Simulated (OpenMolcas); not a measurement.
# Ag⁵⁺ among point charges: CASSCF and CASPT2 levels and susceptibility, part 2 of 2

Aim: the splitting of the states of Ag⁵⁺ in the field of 5 point charges, its lowest levels with spin-orbit coupling and its magnetic susceptibility.

OpenMolcas 26.06; ANO-RCC-VDZP, DKH2, active space 6 electrons in 5 orbitals (4d), orbitals: per spin and parity. Surroundings: 5 point charges of -2 e arranged as a square pyramid (C4v), 2.2 Å from the ion, with the axial distance 2.618 Å. The steps go on from the part before.

## (6) State interaction with spin-orbit coupling

a.inp reads:

```
&RASSI
NrOfJobIphs=3 5 45 50
1 2 3 4 5
1 2 3 4 5 6 7 8 9 10 11 12 13 14 15 16 17 18 19 20 21 22 23 24 25 26 27
28 29 30 31 32 33 34 35 36 37 38 39 40 41 42 43 44 45
1 2 3 4 5 6 7 8 9 10 11 12 13 14 15 16 17 18 19 20 21 22 23 24 25 26 27
28 29 30 31 32 33 34 35 36 37 38 39 40 41 42 43 44 45 46 47 48 49 50
IphNames
JOB001
JOB002
JOB003
EJob
SpinOrbit
DIPRint=1.0
SOCoupling=1000.0
Subsets=2
Property=9
'ANGMOM' 1 'ANGMOM' 2 'ANGMOM' 3 'MLTPL  1' 1 'MLTPL  1' 2 'MLTPL  1' 3
'AMFI' 1 'AMFI' 2 'AMFI' 3
SOProperty=3
'ANGMOM' 1 'ANGMOM' 2 'ANGMOM' 3
```

What it wrote:

```text
SPIN-FREE ENERGIES:
  (Shifted by EMIN (a.u.) =      -5317.1282830955)

 SF State       Relative EMIN(au)   Rel lowest level(eV)    D:o, cm**(-1)      L_eff

     1             0.0000000000        0.0000000000              0.0000         2.0
     2             0.0030695892        0.0835277775            673.6970         2.0
     3             0.0030695892        0.0835277775            673.6970         2.0
     4             0.0271834691        0.7396998759           5966.0818         2.0
     5             0.0407124585        1.1078424329           8935.3518         2.0
     6             0.1027075579        2.7948150288          22541.7034         4.5
     7             0.1027075579        2.7948150288          22541.7034         4.5
     8             0.1047847743        2.8513389660          22997.5997         4.5
     9             0.1048823134        2.8539931411          23019.0071         4.5
    10             0.1076824677        2.9301892211          23633.5699         4.8
    11             0.1076824677        2.9301892211          23633.5699         4.8
    12             0.1104136376        3.0045081408          24232.9924         4.9
    13             0.1131090076        3.0778528929          24824.5577         4.7
    14             0.1147207142        3.1217096641          25178.2865         4.6
    15             0.1148338519        3.1247882987          25203.1173         4.7
    16             0.1148338519        3.1247882987          25203.1173         4.7
    17             0.1229407596        3.3453884949          26982.3779         3.2
    18             0.1229407596        3.3453884949          26982.3779         3.2
    19             0.1230206968        3.3475636957          26999.9221         3.6
    20             0.1256078939        3.4179649155          27567.7462         3.1
    21             0.1276466183        3.4734414323          28015.1945         2.9
    22             0.1276466183        3.4734414323          28015.1945         2.9
    23             0.1306558259        3.5553261451          28675.6392         2.5
    24             0.1358130634        3.6956617247          29807.5220         2.8
    25             0.1358130634        3.6956617247          29807.5220         2.8
    26             0.1373415556        3.7372541179          30142.9873         3.8
    27             0.1395018304        3.7960381903          30617.1128         3.3
    28             0.1461809182        3.9777854273          32083.0031         3.8
    29             0.1461809182        3.9777854273          32083.0031         3.8
    30             0.1467367735        3.9929110194          32204.9993         3.9
    51             0.1527292264        4.1559739693          33520.1907         5.8
    52             0.1532618204        4.1704665906          33637.0815         5.9
    53             0.1544950564        4.2040246531          33907.7456         5.6
    54             0.1544950564        4.2040246531          33907.7456         5.6
    55             0.1546328609        4.2077745040          33937.9901         5.2
    31             0.1548094468        4.2125796506          33976.7463         4.1
    32             0.1551872477        4.2228601370          34059.6640         4.0
    33             0.1551872477        4.2228601370          34059.6640         4.0
    34             0.1565656567        4.2603685572          34362.1898         4.1
    35             0.1568930143        4.2692764114          34434.0365         4.0
Eigenvalues of complex Hamiltonian:
   -----------------------------------
  (Shifted by EMIN (a.u.) =      -5317.1282830955)

 SO State       Relative EMIN(au)   Rel lowest level(eV)    D:o, cm**(-1)     J-value

     1            -0.0130325004        0.0000000000              0.0000         4.0
     2            -0.0124672752        0.0153805624            124.0526         3.8
     3            -0.0124672752        0.0153805624            124.0526         3.8
     4            -0.0106708418        0.0642640052            518.3242         3.4
     5            -0.0105420741        0.0677679543            546.5854         3.4
     6            -0.0065976407        0.1751014545           1412.2885         2.5
     7            -0.0065976407        0.1751014545           1412.2885         2.5
     8             0.0027286531        0.4288828372           3459.1734         2.8
     9             0.0028059432        0.4309860083           3476.1366         2.6
    10             0.0028059432        0.4309860084           3476.1366         2.6
    11             0.0029550264        0.4350427678           3508.8566         1.8
    12             0.0031362935        0.4399752980           3548.6401         1.7
    13             0.0097016309        0.6186272278           4989.5651         1.2
    14             0.0097016309        0.6186272278           4989.5651         1.2
    15             0.0098353140        0.6222649312           5018.9051         1.4
    16             0.0168490887        0.8131194639           6558.2508         1.5
    17             0.0168676926        0.8136257008           6562.3338         1.5
    18             0.0233816145        0.9908785478           7991.9745         1.8
    19             0.0233816145        0.9908785478           7991.9745         1.8
    20             0.0255714204        1.0504662006           8472.5813         2.0
    21             0.0384814836        1.4017669179          11306.0127         2.1
    22             0.0399300577        1.4411846265          11623.9379         1.9
    23             0.0399300577        1.4411846265          11623.9379         1.9
    24             0.0428643373        1.5210304411          12267.9379         1.3
    25             0.0430899775        1.5271704251          12317.4602         1.4
    26             0.0869299563        2.7201170213          21939.2234         3.8
    27             0.0874769246        2.7350007872          22059.2690         3.9
    28             0.0874769246        2.7350007872          22059.2690         3.9
    29             0.0881084127        2.7521844535          22197.8646         3.7
    30             0.0945406816        2.9272154073          23609.5845         2.0
    31             0.0955916210        2.9558129245          23840.2390         4.1
    32             0.0966276326        2.9840042366          24067.6173         2.6
    33             0.0968758902        2.9907596695          24122.1035         3.7
    34             0.0968758902        2.9907596695          24122.1035         3.7
    35             0.0972133421        2.9999422025          24196.1656         3.8
    36             0.0972133421        2.9999422025          24196.1656         3.8
    37             0.0974044191        3.0051416728          24238.1022         3.8
    38             0.1004883924        3.0890608627          24914.9561         3.9
    39             0.1005811621        3.0915852538          24935.3167         3.6
    40             0.1035040865        3.1711220796          25576.8245         4.3
    41             0.1035400950        3.1721019199          25584.7274         4.2
Weights of the five most important spin-orbit-free states for each spin-orbit state.

 SO State  Total energy (au)           Spin-free states, spin, and weights
 -------------------------------------------------------------------------------------------------------
    1        -0.013033       1 2.0  0.5941    3 2.0  0.1866    2 2.0  0.1866   27 1.0  0.0064   14 1.0  0.0038
    2        -0.012467       1 2.0  0.5536    3 2.0  0.3435    2 2.0  0.0673    4 2.0  0.0048   27 1.0  0.0047
    3        -0.012467       1 2.0  0.5536    2 2.0  0.3435    3 2.0  0.0673    4 2.0  0.0048   27 1.0  0.0047
    4        -0.010671       1 2.0  0.4098    3 2.0  0.2707    2 2.0  0.2707    4 2.0  0.0230   20 1.0  0.0068
    5        -0.010542       1 2.0  0.4202    2 2.0  0.2698    3 2.0  0.2698    5 2.0  0.0126   19 1.0  0.0055
    6        -0.006598       2 2.0  0.4684    3 2.0  0.4681    4 2.0  0.0254    5 2.0  0.0138   20 1.0  0.0096
    7        -0.006598       3 2.0  0.4684    2 2.0  0.4681    4 2.0  0.0254    5 2.0  0.0138   20 1.0  0.0096
    8         0.002729       2 2.0  0.4836    3 2.0  0.4836    4 2.0  0.0138    5 2.0  0.0031   39 1.0  0.0023
    9         0.002806       2 2.0  0.6596    3 2.0  0.1931    1 2.0  0.1133    4 2.0  0.0111    5 2.0  0.0045
   10         0.002806       3 2.0  0.6596    2 2.0  0.1931    1 2.0  0.1133    4 2.0  0.0111    5 2.0  0.0045
   11         0.002955       1 2.0  0.5696    2 2.0  0.1895    3 2.0  0.1895    4 2.0  0.0273   20 1.0  0.0056
   12         0.003136       1 2.0  0.5596    3 2.0  0.2011    2 2.0  0.2011    5 2.0  0.0121   22 1.0  0.0051
```

These steps: 27 s of run time, 1 thread of Intel Xeon Platinum 8375C at 2.90GHz (Ice Lake), shared host.

States without spin-orbit coupling:

| state | degeneracy | E (cm-1) | free-ion L (%) |
| --- | --- | --- | --- |
| quintet | 1 | 0 | D (100) |
| quintet | 2 | 674 | D (100) |
| quintet | 1 | 5966 | D (100) |
| quintet | 1 | 8935 | D (100) |
| triplet | 2 | 22542 | H (73) |
| triplet | 1 | 22998 | H (67) |
| triplet | 1 | 23019 | H (57) |
| triplet | 2 | 23634 | H (81) |
| triplet | 1 | 24233 | H (85) |
| triplet | 1 | 24825 | H (68) |
| triplet | 1 | 25178 | H (78) |
| triplet | 2 | 25203 | H (77) |
| triplet | 2 | 26982 | F (37) |
| triplet | 1 | 27000 | F (59) |
| triplet | 1 | 27568 | F (73) |
| triplet | 2 | 28015 | F (32) |
| triplet | 1 | 28676 | P (70) |
| triplet | 2 | 29808 | F (69) |
| triplet | 1 | 30143 | G (90) |
| triplet | 1 | 30617 | F (57) |
| triplet | 2 | 32083 | G (55) |
| triplet | 1 | 32205 | G (58) |
| singlet | 1 | 33520 | I (88) |
| singlet | 1 | 33637 | I (95) |

With spin-orbit coupling:

```csv
E (cm-1),Degeneracy,2S+1,g
0.0,1,5,
124.1,2,5,0.00 0.00 3.41
518.3,1,5,
546.6,1,5,
1412,2,5,0.00 0.00 9.87
3459,1,5,
3476,2,5,0.00 0.00 3.68
3509,1,5,
3549,1,5,
4990,2,5,0.00 0.00 4.76
5019,1,5,
6558,1,5,
6562,1,5,
7992,2,5,0.00 0.00 6.49
8473,1,5,
11306,1,5,
11624,2,5,0.00 0.00 1.43
12268,1,5,
12317,1,5,
21939,1,3,
22059,2,3,0.00 0.00 0.24
22198,1,3,
23610,1,3,
23840,1,3,
```

The table of states holds 24 of 76 computed; the rest, higher up, is left out. Principal g values are given for doublets only; a zero marks a field direction without first-order Zeeman splitting.

Powder χT (cm³ K/mol): 0.12 at 2 K, 0.31 at 5 K, 0.62 at 10 K, 1.24 at 20 K, 2.90 at 50 K, 4.17 at 100 K, 4.60 at 150 K, 4.82 at 200 K, 4.95 at 250 K, 5.04 at 300 K.

Orbitals of the lowest block (energies include the constant potential of the surroundings):

| shell | space | energy (hartree) | mean occupation | ⟨r²⟩ (bohr²) |
| --- | --- | --- | --- | --- |
| 1s | inactive | -942.4846 | 2.000 | 0.00127 |
| 2s | inactive | -142.3958 | 2.000 | 0.0213 |
| 2p | inactive | -127.6198 | 6.000 | 0.0169 |
| 3s | inactive | -27.8867 | 2.000 | 0.154 |
| 3p | inactive | -22.8957 | 6.000 | 0.155 |
| 3d | inactive | -14.9973 | 10.000 | 0.141 |
| 4s | inactive | -4.6786 | 2.000 | 0.940 |
| 4p | inactive | -3.0914 | 6.000 | 1.07 |
| 4d | RAS2 |  | 6.000 | 1.59 |

## (7) CASPT2: IPEA 0.25, imaginary shift 0.1 (closed shells correlated: 4s 4p)

a.inp reads:

```
>>> COPY JOB001 $Project.JobIph
&CASPT2
Multistate=5 1 2 3 4 5
NoMult
Frozen=14
IPEA=0.25
Imaginary=0.1
MaxIter=60
WThr=0.0 0.3 0.05
PrWF=0.5
NoMix
>>> COPY JOB002 $Project.JobIph
&CASPT2
Multistate=45 1 2 3 4 5 6 7 8 9 10 11 12 13 14 15 16 17 18 19 20 21 22
23 24 25 26 27 28 29 30 31 32 33 34 35 36 37 38 39 40 41 42 43 44 45
NoMult
Frozen=14
IPEA=0.25
Imaginary=0.1
MaxIter=60
WThr=0.0 0.3 0.05
PrWF=0.5
NoMix
>>> COPY JOB003 $Project.JobIph
&CASPT2
Multistate=50 1 2 3 4 5 6 7 8 9 10 11 12 13 14 15 16 17 18 19 20 21 22
23 24 25 26 27 28 29 30 31 32 33 34 35 36 37 38 39 40 41 42 43 44 45 46
47 48 49 50
NoMult
Frozen=14
IPEA=0.25
Imaginary=0.1
MaxIter=60
WThr=0.0 0.3 0.05
PrWF=0.5
NoMix
```

Started as:

```sh
$ OMP_NUM_THREADS=1 MOLCAS_MEM=1689 MOLCAS_PROJECT=a pymolcas a.inp > a.log
```

What it wrote, shortened:

```text
[...]
      Active orbitals                            5
[...]
      E2 (Variational):          -0.2111825237
      Total energy:           -5317.3394656192
[...]
::    CASPT2 Root  1     Total energy:  -5317.33946562
::    CASPT2 Root  2     Total energy:  -5317.33636589
[...]
::    CASPT2 Root 27     Total energy:  -5317.14673167
::    CASPT2 Root 28     Total energy:  -5317.13549360
::    CASPT2 Root 29     Total energy:  -5317.13549360
::    CASPT2 Root 30     Total energy:  -5317.12230563
```

This run: 8 s of run time, 1 thread of Intel Xeon Platinum 8375C at 2.90GHz (Ice Lake), shared host.

SS-CASPT2: lowest energy less the reference's lowest, -0.2112 hartree; reference weights 0.958 to 0.967.

Spin-free states:

| state | degeneracy | E (cm-1) | free-ion L (%) |
| --- | --- | --- | --- |
| quintet | 1 | 0 | D (100) |
| quintet | 2 | 680 | D (100) |
| quintet | 1 | 6081 | D (100) |
| quintet | 1 | 9196 | D (100) |
| triplet | 2 | 21764 | H (73) |
| triplet | 1 | 22003 | H (57) |
| triplet | 1 | 22310 | H (67) |
| triplet | 2 | 22767 | H (81) |
| triplet | 1 | 23443 | H (85) |
| triplet | 1 | 23821 | H (68) |
| triplet | 2 | 24218 | H (77) |
| triplet | 1 | 24380 | H (78) |
| triplet | 2 | 24776 | F (37) |
| triplet | 1 | 25011 | F (59) |
| triplet | 1 | 25154 | F (73) |
| triplet | 2 | 25537 | F (32) |
| triplet | 1 | 25857 | P (70) |
| triplet | 2 | 27223 | F (69) |
| triplet | 1 | 28278 | F (57) |
| triplet | 1 | 28560 | G (90) |
| triplet | 2 | 30378 | G (55) |
| triplet | 1 | 30585 | G (58) |
| triplet | 1 | 32493 | G (82) |
| singlet | 1 | 32533 | I (88) |

With spin-orbit coupling:

| E (cm-1) | Degeneracy | 2S+1 | g |
| --- | --- | --- | --- |
| 0 | 1 | 5 |  |
| 130 | 2 | 5 | 0.00 0.00 3.41 |
| 520 | 1 | 5 |  |
| 560 | 1 | 5 |  |
| 1420 | 2 | 5 | 0.00 0.00 9.86 |
| 3490 | 1 | 5 |  |
| 3500 | 2 | 5 | 0.00 0.00 3.68 |
| 3500 | 1 | 5 |  |
| 3540 | 1 | 5 |  |
| 4960 | 2 | 5 | 0.00 0.00 4.76 |
| 4980 | 1 | 5 |  |
| 6660 | 1 | 5 |  |
| 6660 | 1 | 5 |  |
| 8100 | 2 | 5 | 0.00 0.00 6.39 |
| 8550 | 1 | 5 |  |
| 11510 | 1 | 5 |  |
| 11800 | 2 | 5 | 0.00 0.00 1.50 |
| 12400 | 1 | 5 |  |
| 12480 | 1 | 5 |  |
| 20990 | 1 | 3 |  |
| 21110 | 2 | 3 | 0.00 0.00 0.33 |
| 21260 | 1 | 3 |  |
| 22500 | 1 | 3 |  |
| 22770 | 1 | 3 |  |

Powder χT (cm³ K/mol): 0.12 at 2 K, 0.31 at 5 K, 0.61 at 10 K, 1.22 at 20 K, 2.86 at 50 K, 4.14 at 100 K, 4.58 at 150 K, 4.80 at 200 K, 4.94 at 250 K, 5.03 at 300 K.

## (8) The methods side by side

A. CASSCF
B. SS-CASPT2, IPEA 0.25, imaginary shift 0.1 (closed shells correlated: 4s 4p)

| method | ground state | first state of that spin (cm-1) | first gap with spin-orbit (cm-1) | χT at 300 K |
| --- | --- | --- | --- | --- |
| A | quintet | quintet 673.7 | 124.1 | 5.04 |
| B | quintet | quintet 680.3 | 126.0 | 5.03 |

## (9) Results

The summary covers parts 1 to 2.

| quantity | value |
| --- | --- |
| method | SS-CASPT2, IPEA 0.25, imaginary shift 0.1 (closed shells correlated: 4s 4p) |
| spin-free ground state | quintet, 1-fold in its orbital part |
| first state of the same spin within the active space | quintet at 680 cm⁻¹ |
| lowest level | 1-fold |
| next level | 126.0 cm⁻¹ |
| χT at 300 K | 5.03 cm³ K/mol |
| effective moment at 300 K | 6.34 μB |

Cost by method:

```csv
method,time of its own steps,time with the reference
A. CASSCF,27 s,27 s
"B. SS-CASPT2, IPEA 0.25, imaginary shift 0.1, +4s 4p",8 s,35 s
```

Times are of one thread on a shared host.

The spin-free ground state (quintet) comes to 100 % from free-ion D terms and keeps the highest spin of the shell. χT at 300 K is 5.03, against 3.01 cm³ K/mol for the spin alone, so orbital moment adds to it. An active space of the d shell alone favours high spin; real ions in strong fields can be low spin. The field of point charges can differ much from that of real complexes. With metal d orbitals alone active, the gaps between spin states are rough; where two lie within a few thousand cm-1, their order is open. This is an electrostatic model: the charges have no orbitals.
